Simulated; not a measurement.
# C2H4F2Si: single points with varied inputs, part 2 of 2

Gaussian basis; the settings change from run to run. The steps go on from the part before.

## (7) revPBE0/STO-3G

Options: multiplicity 3, coordinates scaled by 1.25, finite nuclei.

File in.yaml:

```yaml
crystal:
  periodic: [false, false, false]
  atoms:
    - {symbol: F, position_ang: [-1.799054, -0.868053, 1.714958]}
    - {symbol: C, position_ang: [-0.519007, 0.029338, 1.026067]}
    - {symbol: Si, position_ang: [1.284805, -0.674482, -0.299871]}
    - {symbol: C, position_ang: [-0.644911, 0.581755, -0.752954]}
    - {symbol: F, position_ang: [-0.823170, 2.244758, -1.100886]}
    - {symbol: H, position_ang: [-0.120039, 1.038780, 1.854291]}
    - {symbol: H, position_ang: [2.911840, 0.092611, 0.116304]}
    - {symbol: H, position_ang: [1.352200, -2.331128, -1.112187]}
    - {symbol: H, position_ang: [-1.531914, -0.171455, -1.467097]}
basis:
  gaussian: {orbitals: STO-3G, nuclear_model: gaussian}
magnetization: {spin_polarized: true, initial_magnetization: 2}
hamiltonian: {xc: {name: revPBE0}}
output: {forces: true}
```

The run is started by

```sh
> dft run in.yaml --threads 2 --pin off --events-out ev --progress --plain --max-ram 4352MiB
```

The program printed (excerpt; [...] marks lines left out):

```text
Functional definition: revPBE0
  name "revPBE0"
  cite "Zhang & Yang, Phys. Rev. Lett. 80, 890 (1998) doi:10.1103/PhysRevLett.80.890"
  cite "Adamo & Barone, J. Chem. Phys. 110, 6158 (1999) doi:10.1063/1.478522"
  cite "Perdew, Burke & Ernzerhof, Phys. Rev. Lett. 77, 3865 (1996) doi:10.1103/PhysRevLett.77.3865"
[...]
428 factors; integrals over basis functions are off by at most 4.1e-5 eV
[...]
mean field -15236.44495188 eV, -559.9290243483 hartree, gradient 1.0e-6 eV, S^2 2.031238; 4 other end points of the search recorded, 0 dependent functions left out
[...]
reference -15236.44497078 eV, -559.9290250427 hartree; 25, 23 occupied and 8, 10 virtual orbitals, 428 factors
Total energy: -15236.44497078 eV, -559.9290250427 hartree
Atom 0 at    -1.799054    -0.868053     1.714958 Å, force     4.904200     3.766608    -2.808286 eV/Å
Atom 1 at    -0.519007     0.029338     1.026067 Å, force    -5.285588     2.435358     1.195630 eV/Å
Atom 2 at     1.284805    -0.674482    -0.299871 Å, force     1.981148    -1.014127    -0.773265 eV/Å
Atom 3 at    -0.644911     0.581755    -0.752954 Å, force    -1.584202     0.474049     1.442835 eV/Å
Atom 4 at    -0.823170     2.244758    -1.100886 Å, force     0.877177    -6.978775     1.625709 eV/Å
Atom 5 at    -0.120039     1.038780     1.854291 Å, force    -1.569514    -3.671598    -3.001336 eV/Å
Atom 6 at     2.911840     0.092611     0.116304 Å, force    -2.717957    -1.292415    -1.400485 eV/Å
Atom 7 at     1.352200    -2.331128    -1.112187 Å, force     0.143453     3.250109     0.939621 eV/Å
Atom 8 at    -1.531914    -0.171455    -1.467097 Å, force     3.251284     3.030791     2.779576 eV/Å
Dipole moment:     0.108090    -0.028671    -0.078981 e Å
```

Run time: 3.7 s. Hardware: 2 threads of Arm Neoverse V1, shared host.

Largest force 7.219 eV/Å, dipole 0.66 D, ⟨S²⟩ 2.031.

## (8) RPA/aug-cc-pVTZ

Set apart from the defaults: unrestricted orbitals, atoms shaken by 0.15 Å, density fitting with def2-universal-jkfit.

File in.yaml:

```yaml
crystal:
  periodic: [false, false, false]
  atoms:
    - {symbol: F, position_ang: [-1.191534, -0.676711, 1.628576]}
    - {symbol: C, position_ang: [-0.475077, -0.088887, 0.834304]}
    - {symbol: Si, position_ang: [0.975790, -0.699119, -0.102717]}
    - {symbol: C, position_ang: [-0.325479, 0.321363, -0.790615]}
    - {symbol: F, position_ang: [-0.794500, 1.797871, -0.895624]}
    - {symbol: H, position_ang: [-0.512537, 0.633386, 1.437095]}
    - {symbol: H, position_ang: [2.395469, 0.278569, 0.047363]}
    - {symbol: H, position_ang: [1.132493, -1.727021, -1.104066]}
    - {symbol: H, position_ang: [-1.286655, -0.062479, -1.031190]}
basis:
  gaussian: {orbitals: aug-cc-pVTZ, fitting: {mean_field: def2-universal-jkfit}}
magnetization: {spin_polarized: true, initial_magnetization: 0}
hamiltonian: {xc: {name: HF}}
correlation: {method: rpa}
```

The command is unchanged.

The program printed:

```text
Functional definition: HF
  name "HF"
  cite "Fock, Z. Phys. 61, 126 (1930) doi:10.1007/BF01340294"
  parent pbe
  exchange = exact_x
  correlation = 0
504 factors; integrals over basis functions are off by at most 1.2e0 eV
mean field evaluation 1: about -15390.5709 eV, gradient 2.4e1 eV
mean field evaluation 2: about -15393.2742 eV, gradient 1.4e1 eV
mean field evaluation 4: about -15393.9942 eV, gradient 1.1e0 eV
mean field evaluation 8: about -15394.0043 eV, gradient 1.3e-6 eV
mean field -15394.00425894 eV, -565.7192220850 hartree, gradient 1.3e-6 eV, S^2 0.000000; 0 other end points of the search recorded, 0 dependent functions left out
9 core orbitals not correlated: weight in the atoms' cores, before any rotation towards them, 1.000 or more for the frozen orbitals, at most 0.000 for the correlated occupied ones
reference -15394.00425894 eV, -565.7192220850 hartree; 15, 15 occupied and 302, 302 virtual orbitals, 504 factors
Total energy: -15425.46379221 eV, -566.8753386087 hartree
```

It took 7.5 s on 2 threads of Arm Neoverse V1, shared host; peak memory 0.54 GiB.

⟨S²⟩ 0.000.

## (9) wPBEh/def2-TZVPP

This run has charge -1, multiplicity 2, coordinates scaled by 1.25, high accuracy.

File in.yaml:

```yaml
crystal:
  periodic: [false, false, false]
  atoms:
    - {symbol: F, position_ang: [-1.799054, -0.868053, 1.714958]}
    - {symbol: C, position_ang: [-0.519007, 0.029338, 1.026067]}
    - {symbol: Si, position_ang: [1.284805, -0.674482, -0.299871]}
    - {symbol: C, position_ang: [-0.644911, 0.581755, -0.752954]}
    - {symbol: F, position_ang: [-0.823170, 2.244758, -1.100886]}
    - {symbol: H, position_ang: [-0.120039, 1.038780, 1.854291]}
    - {symbol: H, position_ang: [2.911840, 0.092611, 0.116304]}
    - {symbol: H, position_ang: [1.352200, -2.331128, -1.112187]}
    - {symbol: H, position_ang: [-1.531914, -0.171455, -1.467097]}
basis:
  gaussian: {orbitals: def2-TZVPP}
total_charge: -1
magnetization: {spin_polarized: true, initial_magnetization: 1}
hamiltonian: {xc: {name: wPBEh}}
accuracy: high
output: {forces: true}
```

The command is unchanged.

The program printed (excerpt; [...] marks lines left out):

```text
Functional definition: wPBEh
  name "wPBEh"
  cite "Heyd, Scuseria & Ernzerhof, J. Chem. Phys. 118, 8207 (2003) doi:10.1063/1.1564060"
  cite "Krukau, Vydrov, Izmaylov & Scuseria, J. Chem. Phys. 125, 224106 (2006) doi:10.1063/1.2404663"
  cite "Heyd & Scuseria, J. Chem. Phys. 120, 7274 (2004) doi:10.1063/1.1668634"
  cite "Ernzerhof & Perdew, J. Chem. Phys. 109, 3313 (1998) doi:10.1063/1.476928"
  cite "Perdew, Burke & Ernzerhof, Phys. Rev. Lett. 77, 3865 (1996) doi:10.1103/PhysRevLett.77.3865"
  parent pbe
[...]
3832 factors; integrals over basis functions are off by at most 4.8e-8 eV
113 factors; integrals over basis functions are off by at most 1.7e-9 eV
[...]
mean field -15434.84315205 eV, -567.2200237254 hartree, gradient 2.5e-8 eV, S^2 0.770563; 5 other end points of the search recorded, 0 dependent functions left out
[...]
reference -15434.84315612 eV, -567.2200238749 hartree; 25, 24 occupied and 197, 198 virtual orbitals, 3832 factors
Total energy: -15434.84315612 eV, -567.2200238749 hartree
Atom 0 at    -1.799054    -0.868053     1.714958 Å, force     1.978113     1.814519    -0.825143 eV/Å
Atom 1 at    -0.519007     0.029338     1.026067 Å, force     0.267454     1.208387    -1.671131 eV/Å
Atom 2 at     1.284805    -0.674482    -0.299871 Å, force    -0.427223     0.224264     0.099929 eV/Å
Atom 3 at    -0.644911     0.581755    -0.752954 Å, force    -0.231720    -1.227058     1.662773 eV/Å
Atom 4 at    -0.823170     2.244758    -1.100886 Å, force    -0.146279    -2.776256     0.396830 eV/Å
Atom 5 at    -0.120039     1.038780     1.854291 Å, force    -1.451394    -3.044037    -2.458362 eV/Å
Atom 6 at     2.911840     0.092611     0.116304 Å, force    -2.520064    -1.211171    -0.875805 eV/Å
Atom 7 at     1.352200    -2.331128    -1.112187 Å, force    -0.004939     2.536800     1.466070 eV/Å
Atom 8 at    -1.531914    -0.171455    -1.467097 Å, force     2.536051     2.474551     2.204839 eV/Å
Dipole moment:     0.094668    -0.049703    -0.022141 e Å
```

Run time: 81 s. Hardware: 2 threads of Arm Neoverse V1, shared host; peak memory 1.5 GiB.

Largest force 4.173 eV/Å, ⟨S²⟩ 0.771.

## (10) PBE0/6-31G*

Set apart from the defaults: coordinates scaled by 1.12, D3(BJ) dispersion.

File in.yaml:

```yaml
crystal:
  periodic: [false, false, false]
  atoms:
    - {symbol: F, position_ang: [-1.611953, -0.777775, 1.536602]}
    - {symbol: C, position_ang: [-0.465030, 0.026287, 0.919356]}
    - {symbol: Si, position_ang: [1.151185, -0.604336, -0.268684]}
    - {symbol: C, position_ang: [-0.577840, 0.521253, -0.674647]}
    - {symbol: F, position_ang: [-0.737560, 2.011303, -0.986394]}
    - {symbol: H, position_ang: [-0.107555, 0.930746, 1.661445]}
    - {symbol: H, position_ang: [2.609009, 0.082979, 0.104208]}
    - {symbol: H, position_ang: [1.211572, -2.088691, -0.996520]}
    - {symbol: H, position_ang: [-1.372595, -0.153623, -1.314519]}
basis:
  gaussian: {orbitals: "6-31G*"}
hamiltonian: {xc: {name: PBE0}, dispersion: d3bj}
```

The command is unchanged.

The program printed:

```text
Functional definition: PBE0
  name "PBE0"
  cite "Adamo & Barone, J. Chem. Phys. 110, 6158 (1999) doi:10.1063/1.478522"
  cite "Perdew, Burke & Ernzerhof, Phys. Rev. Lett. 77, 3865 (1996) doi:10.1103/PhysRevLett.77.3865"
  parent pbe
  parameter a = 0.25
  parameter kappa = 0.804
  parameter beta = 0.06672455060314922
  exchange = (1 - a)*pbe_x(kappa = kappa, mu = beta*pi^2/3) + a*exact_x
  correlation = pbe_c(beta = beta)
839 factors; integrals over basis functions are off by at most 7.8e-4 eV
mean field evaluation 1: about -15431.6910 eV, gradient 3.2e1 eV
mean field evaluation 2: about -15428.5636 eV, gradient 5.1e1 eV
mean field evaluation 4: about -15433.8264 eV, gradient 1.5e0 eV
mean field evaluation 8: about -15434.0047 eV, gradient 3.1e-1 eV
mean field evaluation 16: about -15434.0050 eV, gradient 2.4e-5 eV
mean field -15434.00496194 eV, -567.1892208069 hartree, gradient 2.4e-5 eV, S^2 0.000000; 0 other end points of the search recorded, 0 dependent functions left out
reference -15434.00498326 eV, -567.1892215905 hartree; 24, 24 occupied and 63, 63 virtual orbitals, 839 factors
Total energy: -15434.14335466 eV, -567.1943066456 hartree
```

It took 1.6 s on 2 threads of Arm Neoverse V1, shared host.

## (11) All runs side by side

| level | charge | multiplicity | geometry | functions | energy (eV) | time |
| --- | --- | --- | --- | --- | --- | --- |
| CAM-B3LYP/def2-TZVPD | 0 | 3 | shaken | 233 | -15444.757 | 22 s |
| B2PLYP/aug-pcseg-2 | 0 | 1 | relaxed | 326 | -15443.727 | 18 s |
| CAM-B3LYP/aug-cc-pVDZ | 0 | 1 | shaken | 155 | -15441.504 | 3.5 s |
| B2PLYP/cc-pVTZ-DK | 0 | 1 | scaled | 210 | -15465.016 | 10 s |
| r2SCAN/def2-TZVPD | 0 | 3 | relaxed, point charge | 233 | -15449.849 | 45 s |
| revPBE0/STO-3G | 0 | 3 | scaled | 33 | -15236.445 | 3.7 s |
| RPA/aug-cc-pVTZ | 0 | 1 | shaken | 326 | -15425.464 | 7.5 s |
| wPBEh/def2-TZVPP | -1 | 2 | scaled | 222 | -15434.843 | 81 s |
| PBE0/6-31G* | 0 | 1 | scaled | 87 | -15434.143 | 1.6 s |

## (12) Results

What follows sums up all 2 parts.

| quantity | value |
| --- | --- |
| runs | 9 |
| quickest | PBE0/6-31G*, 1.6 s |
| slowest | wPBEh/def2-TZVPP, 81 s |

**Reading.** The runs differ in state or geometry as well as level, so their energies can't be set against each other. Run time spans a factor of 52, from PBE0/6-31G* to wPBEh/def2-TZVPP. The jobs differ in tasks and options as well as level.
